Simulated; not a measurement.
Program: an electronic-structure code.

The input (input.yaml):

```yaml
crystal:
  lattice:
    - [9.162858, 0.0, 0.0]
    - [0.0, 9.162858, 0.0]
    - [0.0, 0.0, 7.594911]
  atoms:
    - { symbol: Rb, position: [0.01744892, -0.05607807, 0.06906704] }
    - { symbol: In, position: [-0.04003293, 0.4524782, 0.28906345] }
    - { symbol: In, position: [0.52169012, -0.01085555, 0.13533101] }
    - { symbol: Te, position: [0.35200177, 0.18271926, -0.07784916] }
    - { symbol: Te, position: [0.19210616, 0.61996023, 0.0578524] }
    - { symbol: Te, position: [0.3143921, 0.89533658, 0.41011004] }
    - { symbol: Te, position: [0.17035298, 0.30027595, 0.5136142] }
    - { symbol: Rb, position: [0.49248495, 0.46712047, 1.28992624] }
    - { symbol: Rb, position: [0.39080041, 0.62450431, 0.67214405] }
    - { symbol: In, position: [0.53048681, 0.0327359, 0.66438833] }
    - { symbol: In, position: [-0.0002589, 0.49271016, 0.75046694] }
    - { symbol: Te, position: [0.83716453, 0.64611856, 0.52993487] }
    - { symbol: Te, position: [0.70900252, 0.13102358, 0.37361757] }
    - { symbol: Te, position: [0.79333246, 0.38684169, -0.0166242] }
    - { symbol: Te, position: [0.68744214, 0.84354709, -0.16922205] }
total_charge: -1
basis:
  ecutwfc: 420.0
kpoints:
  mp_grid: { grid: [1, 1, 1] }
hamiltonian:
  xc: pbe
scf:
  occupations: { method: fermi_dirac, width: 0.05 }
  lower_state_search: "off"
  max_iter: 71
md:
  timestep: 4.5
  n_steps: 25
  ensemble: nve
  temperature: 1950.0
  initial_velocities: maxwell_boltzmann
  seed: 104236
  friction: 0.01
```

Command:

```bash
$ dft run input.yaml --threads 2 --pin off --max-ram 5120MiB --backend cpu --events-out ev --progress --plain --runs-dir out
```

Q: What happens when this is run?

A: The program refused the input.

```
Error: invalid value for `md.friction`: only applies to ensemble: nvt_langevin or npt_langevin — drop it or switch ensemble
```

Timing: the PBE dynamics run behind this (15 atoms in its input) lasted 0.02 s of wall time on 2 threads of Arm Neoverse V2. The host was shared with other jobs. The program was a development build.
